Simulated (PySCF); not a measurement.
# C6H12O2: NMR shifts

What NMR shifts should C6H12O2 (`CCCCOC(C)=O`) show?

The runs use PySCF 2.14.0, with density-fitted response routines of our own; the level of theory stands in each step. All values are computed, except where a source is named. Atoms count from 0, in the outputs and in this text.

**1. The molecule as given**

20 atoms, charge 0, multiplicity 1; geometry from: GFN2-xTB.

Bonds of the start (Å): C0–C1 1.52, C1–C2 1.53, C2–C3 1.53, C3–O4 1.43, O4–C5 1.34, C5–C6 1.51, C5–O7 1.20, C0–H8 1.09, C0–H9 1.09, C0–H10 1.09, C1–H11 1.09, C1–H12 1.09, C2–H13 1.09, C2–H14 1.09, C3–H15 1.09, C3–H16 1.09, C6–H17 1.08, C6–H18 1.09, C6–H19 1.09.

**2. Nuclear shieldings: PBE0/pcSseg-1**

Job settings and geometry (Å):

```
{"job": {"kind": "nmr", "xc": "PBE0", "basis": "pcSseg-1"}, "charge": 0, "multiplicity": 1}
C     -2.853712    -0.222036     0.254762
C     -2.104231     0.972404    -0.324519
C     -0.600152     0.918697    -0.062720
C      0.080061    -0.248443    -0.774428
O      1.501320    -0.159909    -0.661202
C      2.059498    -0.675854     0.438432
C      3.556870    -0.509855     0.411500
O      1.441387    -1.214550     1.318122
H     -3.927237    -0.067311     0.175092
H     -2.603191    -0.354528     1.304472
H     -2.603944    -1.136265    -0.276784
H     -2.493783     1.887688     0.125898
H     -2.284809     1.029753    -1.400471
H     -0.137751     1.846667    -0.408164
H     -0.417371     0.826942     1.009875
H     -0.127615    -0.226420    -1.846622
H     -0.245845    -1.200873    -0.346688
H      3.845168     0.186553    -0.368913
H      4.011373    -1.479877     0.220702
H      3.898815    -0.162102     1.382584
```

Level: GIAO PBE0/pcSseg-1 NMR shielding, non-relativistic, gas phase.

What will the session give for the following? ¹³C shifts against TMS (PBE0/pcSseg-1); ¹H shifts against TMS (PBE0/pcSseg-1, means over atoms taken as alike); ¹⁷O shifts against H2O (PBE0/pcSseg-1). Wanted: ¹³C shifts against TMS; ¹H shifts against TMS; ¹⁷O shifts against H2O.

**Answer**, as computed:

| quantity | value |
| --- | --- |
| ¹³C shifts against TMS (PBE0/pcSseg-1) | 176.1, 66.9, 33.3, 23.3, 23.1, 15.3 ppm |
| ¹H shifts against TMS (PBE0/pcSseg-1, means over atoms taken as alike) | 4.28, 2.08, 1.74, 1.43, 1.01 ppm |
| ¹⁷O shifts against H2O (PBE0/pcSseg-1) | 431.2, 222.3 ppm |
| measured, and computed on the same scale | H15 δ 4.06, 4.28; H13 δ 1.60, 1.74; H11 δ 1.39, 1.43; H8 δ 0.94, 1.01 ppm |

What this shows: H15, H16 (mean) (hydrogen on an sp3 CH2 bonded to O) lies farthest downfield among hydrogen, at 4.28 ppm; its carbon carries O, hence the downfield position. At PBE0/pcSseg-1: The largest span, 697 ppm, is at O7, where the paramagnetic term is -501 ppm. Against the measured ¹H shifts the unscaled results are off by 0.11 ppm on average (signed mean +0.11, 4 signals). Vibration, temperature and solvent are missing from the calculation, and it holds one conformer, so part of the miss against the measured shifts is not the functional's.

**Sources of the measured values.**

Pretsch, Buehlmann, Badertscher, Structure Determination of Organic Compounds, 4th ed. (2009) reports, for a solution: ¹H shift of H15, H16 against TMS 4.06 ppm; ¹H shift of H13, H14 against TMS 1.6 ppm; ¹H shift of H11, H12 against TMS 1.39 ppm; ¹H shift of H8, H9, H10 against TMS 0.94 ppm.

Run time: the PBE0/pcSseg-1 NMR shielding run behind this (20 atoms in its input) needed 31 s of wall time on one thread (processor not recorded).
